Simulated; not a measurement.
# Cu(001) (P6_3/mmc bulk, slab 8 Å thick) with one W in place of Cu in a 2 × 2 cell: relaxation and tunnelling images

The task: relax Cu(001) (P6_3/mmc bulk, slab 8 Å thick) with one W in place of Cu in a 2 × 2 cell and compute the vacuum tail of its states by energy, as an STM tip samples it.

Method: DFT PBE, scalar-relativistic, plane waves, PAW.

## Step 1: Starting point

It takes space group P3m1 (No. 156, trigonal). Conventional cell: a = 5.068 Å, b = 5.068 Å, c = 25.225 Å, α = 90.00°, β = 90.00°, γ = 120.00°. Around Cu (site symmetry m) lie 9 Cu at 2.52 to 2.53 Å. Around Cu (site symmetry 3m) lie 9 Cu at 2.52 to 2.53 Å. Around Cu (site symmetry 3m) lie 12 Cu at 2.52 to 2.53 Å. Cu (site symmetry m) has 12 Cu at 2.52 to 2.53 Å as nearest neighbours. Cu (site symmetry m) has 11 Cu at 2.52 to 2.53 Å and 1 W at 2.52 Å as nearest neighbours. Only part of the 10 independent sites is listed.

Structure file:

```cif
data_structure
_symmetry_space_group_name_H-M 'P 1'
_symmetry_Int_Tables_number 1
_cell_length_a 5.0682
_cell_length_b 5.0682
_cell_length_c 25.2251
_cell_angle_alpha 90.000
_cell_angle_beta 90.000
_cell_angle_gamma 120.000
_cell_volume 561.14
loop_
_atom_site_label
_atom_site_type_symbol
_atom_site_fract_x
_atom_site_fract_y
_atom_site_fract_z
_atom_site_occupancy
Cu1 Cu 0.33333 0.16667 0.33697 1
Cu2 Cu 0.33333 0.66667 0.33697 1
Cu3 Cu 0.83333 0.16667 0.33697 1
Cu4 Cu 0.83333 0.66667 0.33697 1
Cu5 Cu 0.16667 0.33333 0.41848 1
Cu6 Cu 0.16667 0.83333 0.41848 1
Cu7 Cu 0.66667 0.33333 0.41848 1
Cu8 Cu 0.66667 0.83333 0.41848 1
Cu9 Cu 0.33333 0.16667 0.50000 1
Cu10 Cu 0.33333 0.66667 0.50000 1
Cu11 Cu 0.83333 0.16667 0.50000 1
Cu12 Cu 0.83333 0.66667 0.50000 1
Cu13 Cu 0.16667 0.33333 0.58152 1
Cu14 Cu 0.16667 0.83333 0.58152 1
Cu15 Cu 0.66667 0.33333 0.58152 1
Cu16 Cu 0.66667 0.83333 0.58152 1
Cu17 Cu 0.33333 0.16667 0.66303 1
Cu18 Cu 0.33333 0.66667 0.66303 1
Cu19 Cu 0.83333 0.16667 0.66303 1
W1 W 0.83333 0.66667 0.66303 1
```

Slab cut from the bulk at the bulk's listed lattice constants, lower half held.

## Step 2: Relaxing the atoms

Input file input.yaml:

```yaml
crystal:
  lattice:
    - [5.06819334, 0.0, 0.0]
    - [-2.53409666, 4.38918418, 0.0]
    - [0.0, 0.0, 25.2251418178]
  atoms:
    - { symbol: Cu, position: [0.333333335, 0.16666667, 0.3369653999] }
    - { symbol: Cu, position: [0.333333335, 0.66666667, 0.3369653999] }
    - { symbol: Cu, position: [0.833333335, 0.16666667, 0.3369653999] }
    - { symbol: Cu, position: [0.833333335, 0.66666667, 0.3369653999] }
    - { symbol: Cu, position: [0.166666665, 0.33333333, 0.4184826947] }
    - { symbol: Cu, position: [0.166666665, 0.83333333, 0.4184826947] }
    - { symbol: Cu, position: [0.666666665, 0.33333333, 0.4184826947] }
    - { symbol: Cu, position: [0.666666665, 0.83333333, 0.4184826947] }
    - { symbol: Cu, position: [0.333333335, 0.16666667, 0.5] }
    - { symbol: Cu, position: [0.333333335, 0.66666667, 0.5] }
    - { symbol: Cu, position: [0.833333335, 0.16666667, 0.5] }
    - { symbol: Cu, position: [0.833333335, 0.66666667, 0.5] }
    - { symbol: Cu, position: [0.166666665, 0.33333333, 0.5815173053] }
    - { symbol: Cu, position: [0.166666665, 0.83333333, 0.5815173053] }
    - { symbol: Cu, position: [0.666666665, 0.33333333, 0.5815173053] }
    - { symbol: Cu, position: [0.666666665, 0.83333333, 0.5815173053] }
    - { symbol: Cu, position: [0.333333335, 0.16666667, 0.6630346001] }
    - { symbol: Cu, position: [0.333333335, 0.66666667, 0.6630346001] }
    - { symbol: Cu, position: [0.833333335, 0.16666667, 0.6630346001] }
    - { symbol: W, position: [0.833333335, 0.66666667, 0.6630346001] }
basis:
  ecutwfc: 420.0
  fft_grid_basis: typed
kpoints:
  mp_grid: { grid: [6, 6, 1] }
hamiltonian:
  xc: pbe
  pseudopotentials: { kind: paw }
scf:
  occupations: { method: gaussian, width: 0.1 }
output:
  forces: true
  eigenvalues: true
efield:
  axis: 3
  dipole_correction: true
  ramp_width: 0.04
relax:
  adjacent_minimum: "off"
  f_tol: 0.04
  max_steps: 40
  constraints: [{ sites: [0, 1, 2, 3, 4, 5, 6, 7] }]
```

Launch:

```console
dft run input.yaml --threads 4 --pin off --max-ram 8847MiB --backend cpu --events-out ev --progress --plain --runs-dir out
```

Log:

```text
Warning: RAYON_NUM_THREADS=4 ignored (pool sized by the plan → 4); use --threads N
Engine: dft, aarch64-unknown-linux-gnu
Pseudopotentials: kind: paw
Pseudopotential: Cu, paw, valence charge 19, recommended cutoff 420 eV (normal), Cu.paw
Pseudopotential: W, paw, valence charge 14, recommended cutoff 420 eV (normal), W.paw
Functional definition: PBE
  parameter kappa = 0.804
  parameter beta = 0.06672455060314922
  exchange = pbe_x(kappa = kappa, mu = beta*pi^2/3)
  correlation = pbe_c(beta = beta)
Crystal: 20 atoms, lattice volume = 561.139 Å³
Basis set: ecut = 420 eV, 11023 PW (Γ), exchange–correlation on 72×72×360 points (8 copies of the dense FFT grid, shifted against one another)
Bands: 225, of which v1, the nominal top of the filled ones, is band 188 counted from 1 (187 counted from 0)
Symmetry: 6 space group operations
Space group: P3m1 (ITA 156), of the structure as read, at distance tolerance 8.2e-5 Å
k-points: 7 of 36 (time reversal used)
Non-local potential: Cu, projectors of the file, l = 0: 3, l = 1: 2, l = 2: 3, l = 3: 1
Non-local potential: W, projectors of the file, l = 0: 3, l = 1: 2, l = 2: 2, l = 3: 1
PAW form: soft (Blöchl's): semilocal exchange-correlation on the pseudo side does not see the compensation charge
PAW one-centre angular grid: Cu, 590 points (default); XC on 64 Gauss nodes
PAW one-centre angular grid: W, 590 points (default); XC on 64 Gauss nodes
Initial density: superposition of atomic densities (neutral atoms: chi_scale 0, normalization atom), corrected by the library's trained network
Initial wavefunctions: pseudopotential atomic-orbital guess
Functional: x = pbe(κ = 0.804, μ = 0.2195149727645171), c = pbe(β = 0.06672455060314922)
SCF iter   1: F=—  HF=-136256.077108 eV  |F-HF|=—  |Δ(HF+E_count)|=         —  Δρ=6.51e-3  dr2=2.18e0  ethr=1.77e-3  p=-0.030 e·Å  D=-9.70e-3 V/Å  ΔV_dip=0.24 eV  dr2_dipole=1.10e0  V_vac-E_F(+/−)=4.90/4.66 eV  ⟨swp⟩=7.0  Hψ=6148  notcnv=0  defer=103
efield: sawtooth ramp at fractional position 0.9800 (placed from the atoms, in the widest stretch of the axis that holds none; the zero of the levels goes with the place), width 0.0400; the density the first Hamiltonian is built on has a dipole p = -0.030 e·Å; the dipole correction subtracts the counter field D = -9.70e-3 V/Å, which shifts the + side's vacuum level by +0.24 eV against the − side's; the planar-averaged density in the ramp window peaks in size at 2.8e-5 e/Å³
preconditioner: auto → LDOS  [metal: Δε(μ)=0.013 eV  Ē_g=8.264 eV  σ=0.100 eV  W_gap=0.07  n_scr=152 (ndim 8)  ℏωp=23.0 eV  f_vac=0.552  D(μ)=17.44/eV (n_scr^D=108)  β→1.0]
SCF iter   2: F=—  HF=-136256.075886 eV  |F-HF|=—  |Δ(HF+E_count)|=   1.22e-3  Δρ=5.42e-3  dr2=2.36e-1  ethr=5.81e-4  p=0.008 e·Å  D=2.73e-3 V/Å  ΔV_dip=-0.07 eV  dr2_dipole=4.86e-2  V_vac-E_F(+/−)=4.72/4.79 eV  ⟨swp⟩=2.0  Hψ=1864  notcnv=0  defer=188
SCF iter   3: F=—  HF=-136256.064538 eV  |F-HF|=—  |Δ(HF+E_count)|=   1.13e-2  Δρ=1.19e-3  dr2=1.98e-2  ethr=6.29e-5  p=0.007 e·Å  D=2.23e-3 V/Å  ΔV_dip=-0.06 eV  dr2_dipole=8.73e-3  V_vac-E_F(+/−)=4.71/4.77 eV  ⟨swp⟩=2.0  Hψ=2000  notcnv=0  defer=188
SCF iter   4: F=—  HF=-136256.067665 eV  |F-HF|=—  |Δ(HF+E_count)|=   3.13e-3  Δρ=1.00e-3  dr2=9.08e-3  ethr=5.28e-6  p=0.013 e·Å  D=4.16e-3 V/Å  ΔV_dip=-0.10 eV  dr2_dipole=7.50e-5  V_vac-E_F(+/−)=4.69/4.80 eV  ⟨swp⟩=2.0  Hψ=2423  notcnv=0  defer=188
SCF iter   5: F=—  HF=-136256.067602 eV  |F-HF|=—  |Δ(HF+E_count)|=   6.29e-5  Δρ=6.72e-4  dr2=4.33e-3  ethr=2.42e-6  p=0.015 e·Å  D=4.68e-3 V/Å  ΔV_dip=-0.12 eV  dr2_dipole=7.86e-6  V_vac-E_F(+/−)=4.69/4.81 eV  ⟨swp⟩=2.0  Hψ=2067  notcnv=0  defer=179
SCF iter   6: F=—  HF=-136256.067598 eV  |F-HF|=—  |Δ(HF+E_count)|=   3.49e-6  Δρ=6.19e-4  dr2=2.83e-3  ethr=1.15e-6  p=0.016 e·Å  D=5.12e-3 V/Å  ΔV_dip=-0.13 eV  dr2_dipole=2.73e-5  V_vac-E_F(+/−)=4.69/4.82 eV  ⟨swp⟩=2.0  Hψ=2111  notcnv=0  defer=175
SCF iter   7: F=—  HF=-136256.067576 eV  |F-HF|=—  |Δ(HF+E_count)|=   2.19e-5  Δρ=3.37e-4  dr2=7.93e-4  ethr=7.54e-7  p=0.018 e·Å  D=5.74e-3 V/Å  ΔV_dip=-0.14 eV  dr2_dipole=1.03e-5  V_vac-E_F(+/−)=4.69/4.84 eV  ⟨swp⟩=2.0  Hψ=2094  notcnv=0  defer=175
SCF iter   8: F=—  HF=-136256.067514 eV  |F-HF|=—  |Δ(HF+E_count)|=   6.27e-5  Δρ=1.70e-4  dr2=2.41e-4  ethr=2.11e-7  p=0.019 e·Å  D=6.12e-3 V/Å  ΔV_dip=-0.15 eV  dr2_dipole=4.03e-6  V_vac-E_F(+/−)=4.69/4.84 eV  ⟨swp⟩=2.0  Hψ=2101  notcnv=0  defer=175
SCF iter   9: F=—  HF=-136256.067526 eV  |F-HF|=—  |Δ(HF+E_count)|=   1.24e-5  Δρ=9.39e-5  dr2=6.57e-5  ethr=6.43e-8  p=0.019 e·Å  D=6.18e-3 V/Å  ΔV_dip=-0.16 eV  dr2_dipole=3.47e-6  V_vac-E_F(+/−)=4.69/4.85 eV  ⟨swp⟩=2.0  Hψ=2104  notcnv=0  defer=175
SCF iter  10: F=-136256.067515 eV  HF=-136256.067514 eV  |F-HF|=1.50e-6  |Δ(HF+E_count)|=   1.21e-5  Δρ=5.30e-5  dr2=2.07e-5  ethr=1.07e-8  p=0.019 e·Å  D=6.13e-3 V/Å  ΔV_dip=-0.15 eV  dr2_dipole=2.53e-6  V_vac-E_F(+/−)=4.69/4.84 eV  ⟨swp⟩=16.0  Hψ=8523  notcnv=0
SCF 1 converged in 10 iterations: F = -136256.067515 eV  dr2 = 2.07e-5
relax step   1: F+E_penalty+E_count = -136256.06751536 eV  Δ(F+E_penalty+E_count) = +0.000e0 eV  max|allowed force component| = 9.166e-1 eV/Å  Δτ_max = 0.0000 Å  (10 SCF iters, dr2 threshold 4.00e-5 eV, accepted)
[... 15 lines left out ...]
relax step   2: F+E_penalty+E_count = -136256.20229056 eV  Δ(F+E_penalty+E_count) = -1.348e-1 eV  max|allowed force component| = 2.573e-1 eV/Å  Δτ_max = 0.1249 Å  (9 SCF iters, dr2 threshold 5.25e-5 eV, accepted)
[... 16 lines left out ...]
relax step   3: F+E_penalty+E_count = -136256.25687791 eV  Δ(F+E_penalty+E_count) = -5.459e-2 eV  max|allowed force component| = 1.509e-1 eV/Å  Δτ_max = 0.1227 Å  (12 SCF iters, dr2 threshold 4.14e-6 eV, accepted)
[... 15 lines left out ...]
relax step   4: F+E_penalty+E_count = -136256.26671362 eV  Δ(F+E_penalty+E_count) = -9.836e-3 eV  max|allowed force component| = 2.300e-2 eV/Å  Δτ_max = 0.0526 Å  (12 SCF iters, dr2 threshold 1.79e-6 eV, accepted)
[... 7 lines left out ...]
relax step   5: F+E_penalty+E_count = -136256.26671402 eV  Δ(F+E_penalty+E_count) = -4.014e-7 eV  max|allowed force component| = 2.299e-2 eV/Å  Δτ_max = 0.0000 Å  (3 SCF iters, accepted)
SCF converged after 3 iterations
Free energy (F): -136256.266714 eV
Harris-Foulkes:  -136256.266714 eV  (|F-HF|=1.08e-8)
Internal energy: -136256.170593 eV  (E = F + TS)
E sigma→0 (E₀):  -136256.218654 eV
Entropy (-TS):   -0.096121 eV (-4.806 meV/atom)
Fermi energy:    4.631470 eV
Dipole field:    D = 0.005442 V/Å  (p = 0.016876 e·Å, saw-weighted, corrected)
Work function:   Φ+ = 4.7673 eV   Φ− = 4.9046 eV
Levels:          The Fermi level and band energies are counted from a zero that moves with the ramp; work functions are not
--- Per-component energies (eV) ---
  E_band       = -11538.030431
  E_kinetic    = 6143.318388
  E_local      = -912640.966890  (includes V_loc(G=0)·N_el)
  E_nonlocal   = 7402.648514
  E_hartree    = 449340.625611
  E_xc         = -1962.890258
  E_vxc        = -2426.879354  (∫ρ·V_xc dr)
  E_paw        = -40150.625331  (= ΣΔE_a)
  E_vpaw       = -8697.374371  (= ΣTr[D̂ρ^β])
  E_aug_tail   = 0.004938  (compensation charges beyond the density's cutoff)
  E_efield     = 0.000046  (sawtooth field / dipole correction)
  E_vefield    = -0.065639  (∫n·V_field dr)
  E_ewald      = 355611.714388
  E_smearing   = -0.096121  (= −TS)
  E_closure    = 0.000000  (closes the sum)
  Σ components = -136256.266714   (vs F -136256.266714, Δ=0.00e0)
--- Forces (eV/Å), atoms counted from 1 ---
  atom   1  Cu     0.00894798    -0.00516612    -0.20415514
  atom   2  Cu     0.00000000     0.01033224    -0.20415514
  atom   3  Cu    -0.00894798    -0.00516612    -0.20415514
  atom   4  Cu    -0.00000000    -0.00000000    -0.28990973
  atom   5  Cu     0.00000000     0.00000000     0.26408845
  atom   6  Cu    -0.02405443    -0.01388783     0.20118400
  atom   7  Cu     0.00000000     0.02777566     0.20118400
  atom   8  Cu     0.02405443    -0.01388783     0.20118400
  atom   9  Cu    -0.00605291     0.00349465    -0.00021462
  atom  10  Cu    -0.00000000    -0.00698930    -0.00021462
  atom  11  Cu     0.00605291     0.00349465    -0.00021462
  atom  12  Cu     0.00000000    -0.00000000    -0.00616438
  atom  13  Cu    -0.00000000    -0.00000000     0.01868506
  atom  14  Cu     0.01991348     0.01149706     0.00021004
  atom  15  Cu    -0.00000000    -0.02299411     0.00021004
  atom  16  Cu    -0.01991348     0.01149706     0.00021004
  atom  17  Cu     0.00280279    -0.00161819     0.00646062
  atom  18  Cu     0.00000000     0.00323638     0.00646062
  atom  19  Cu    -0.00280279    -0.00161819     0.00646062
  atom  20  W      0.00000000    -0.00000000     0.00281466
  max |Σ_I F_I| component: 3.13e-5 eV/Å
--- Band table (eV; the first three rows and the last of 7) ---
  k-point 0: bands = ["-108.3162", "-108.3084", "-108.3084", "-108.1025", "-108.0947", "-108.0947", "-107.9727", "-107.9631", "-107.9631", "-107.9589", "-107.8720", "-107.8637", "-107.8637", "-107.8355", "-107.8219", "-107.7238", "-107.7147", "-107.7147", "-107.7082", "-69.3805", "-65.9278", "-65.9278", "-65.8962", "-65.6672", "-65.5943", "-65.5943", "-65.5703", "-65.5409", "-65.5409", "-65.4911", "-65.4826", "-65.4826", "-65.4487", "-65.4487", "-65.4452", "-65.4107", "-65.3995", "-65.3985", "-65.3985", "-65.3913", "-65.3913", "-65.3362", "-65.3324", "-65.3301", "-65.3301", "-65.3233", "-65.3208", "-65.3208", "-65.3056", "-65.3056", "-65.2813", "-65.2758", "-65.2758", "-65.2375", "-65.2335", "-65.2335", "-65.2212", "-65.2107", "-65.2107", "-65.1997", "-65.1997", "-65.1993", "-65.1859", "-65.1859", "-65.1703", "-65.1674", "-65.1674", "-65.1659", "-65.1055", "-65.0987", "-65.0987", "-65.0782", "-65.0782", "-65.0378", "-65.0300", "-65.0300", "-65.0265", "-33.7015", "-33.6219", "-33.6219", "-4.5373", "-3.7963", "-2.5624", "-1.3505", "-0.6615", "-0.5889", "-0.5889", "-0.3546", "-0.3546", "-0.2944", "-0.2522", "-0.2345", "-0.2345", "-0.1054", "-0.0243", "-0.0053", "-0.0053", "0.1331", "0.1331", "0.1538", "0.3893", "0.3893", "0.4276", "0.7104", "0.7104", "0.7165", "0.7187", "0.7187", "0.7673", "0.9257", "0.9257", "0.9553", "1.2460", "1.4147", "1.4147", "1.4522", "1.4600", "1.4600", "1.5053", "1.5564", "1.6330", "1.6330", "1.6504", "1.6504", "1.6685", "1.7563", "1.7563", "1.7972", "1.7972", "1.8537", "1.8537", "1.8813", "1.8853", "1.9223", "1.9223", "1.9952", "2.0015", "2.0015", "2.1805", "2.1805", "2.1877", "2.1877", "2.2171", "2.2482", "2.2824", "2.2824", "2.4137", "2.4137", "2.4974", "2.5452", "2.5452", "2.6309", "2.6555", "2.6964", "2.6964", "2.7913", "2.7913", "2.8583", "2.8583", "2.9006", "2.9006", "2.9334", "2.9804", "2.9882", "2.9882", "2.9938", "2.9938", "3.0092", "3.0674", "3.0688", "3.0688", "3.0888", "3.0888", "3.1956", "3.2053", "3.2053", "3.2942", "3.2963", "3.2963", "3.4149", "3.8207", "4.1487", "4.3455", "4.3455", "4.7057", "4.7057", "4.7154", "5.1058", "5.1058", "5.1986", "5.4040", "5.4040", "5.4403", "5.7813", "5.7813", "6.1680", "6.1837", "6.1837", "6.7487", "6.7487", "6.8125", "8.9141", "9.2349", "9.6972", "9.7136", "9.7136", "9.7732", "10.1251", "10.3385", "10.3385", "10.7015", "10.8814", "10.9347", "10.9347", "11.2242", "11.3752", "11.6822", "11.6822", "11.9735", "12.2503", "12.2503", "12.6090", "12.6090", "12.7569", "13.1197"]
[... 3 lines left out ...]
--- Relaxed structure (5 steps of the walk, 5 accepted, 0 SCFs on fresh bases) ---
  F+E_penalty+E_count = -136256.26671402 eV   max|allowed force component| = 2.299e-2 eV/Å
  atoms:
    - { symbol: Cu, position: [0.33333333333333337, 0.16666666666666655, 0.33696539989999996] }
    - { symbol: Cu, position: [0.3333333333333333, 0.6666666666666664, 0.33696539989999996] }
    - { symbol: Cu, position: [0.8333333333333331, 0.16666666666666655, 0.33696539989999996] }
    - { symbol: Cu, position: [0.8333333333333333, 0.6666666666666665, 0.33696539989999996] }
    - { symbol: Cu, position: [0.16666666666666666, 0.3333333333333332, 0.4184826947] }
    - { symbol: Cu, position: [0.16666666666666669, 0.8333333333333331, 0.4184826947] }
    - { symbol: Cu, position: [0.6666666666666666, 0.33333333333333326, 0.4184826947] }
    - { symbol: Cu, position: [0.6666666666666667, 0.8333333333333331, 0.4184826947] }
    - { symbol: Cu, position: [0.333129773382082, 0.1668702266179179, 0.5025250525682676] }
    - { symbol: Cu, position: [0.333129773382082, 0.6662595467641638, 0.5025250525682676] }
    - { symbol: Cu, position: [0.833740453235836, 0.1668702266179179, 0.5025250525682676] }
    - { symbol: Cu, position: [0.8333333333333333, 0.6666666666666665, 0.5021154010359264] }
    - { symbol: Cu, position: [0.16666666666666666, 0.3333333333333332, 0.5877792013196682] }
    - { symbol: Cu, position: [0.16632307877066366, 0.8331615393853318, 0.5863015879622695] }
    - { symbol: Cu, position: [0.6668384606146682, 0.3336769212293364, 0.5863015879622695] }
    - { symbol: Cu, position: [0.6668384606146682, 0.8331615393853316, 0.5863015879622695] }
    - { symbol: Cu, position: [0.33479052970278844, 0.1652094702972115, 0.6737153174331124] }
    - { symbol: Cu, position: [0.33479052970278833, 0.6695810594055764, 0.6737153174331124] }
    - { symbol: Cu, position: [0.8304189405944232, 0.16520947029721153, 0.6737153174331124] }
    - { symbol: W, position: [0.8333333333333333, 0.6666666666666665, 0.6708485282025267] }
```

Run time: 3.8 min. Hardware: 4 threads of Arm Neoverse V1, shared host; peak memory 2.8 GiB.

Relaxation path:

```
step  energy from step 1 (eV/cell)  largest force component (eV/Å)
   1                        0.0000                          0.9166
   2                       -0.1348                          0.2573
   3                       -0.1894                          0.1509
   4                       -0.1992                          0.0230
   5                       -0.1992                          0.0230
```

Step 1 is the start.

A dipole layer in the vacuum cancels the field that periodic copies would set up if the slab's two faces differ.

Atoms 1, 2, 3, 4, 5, 6, 7, 8 (counted from 1; the input counts from 0) are held at their places.

From the log: work function 4.77 eV (top face), 4.90 eV (bottom face); dipole along +c 0.017 e·Å per cell.

[end of part 1 of 2]
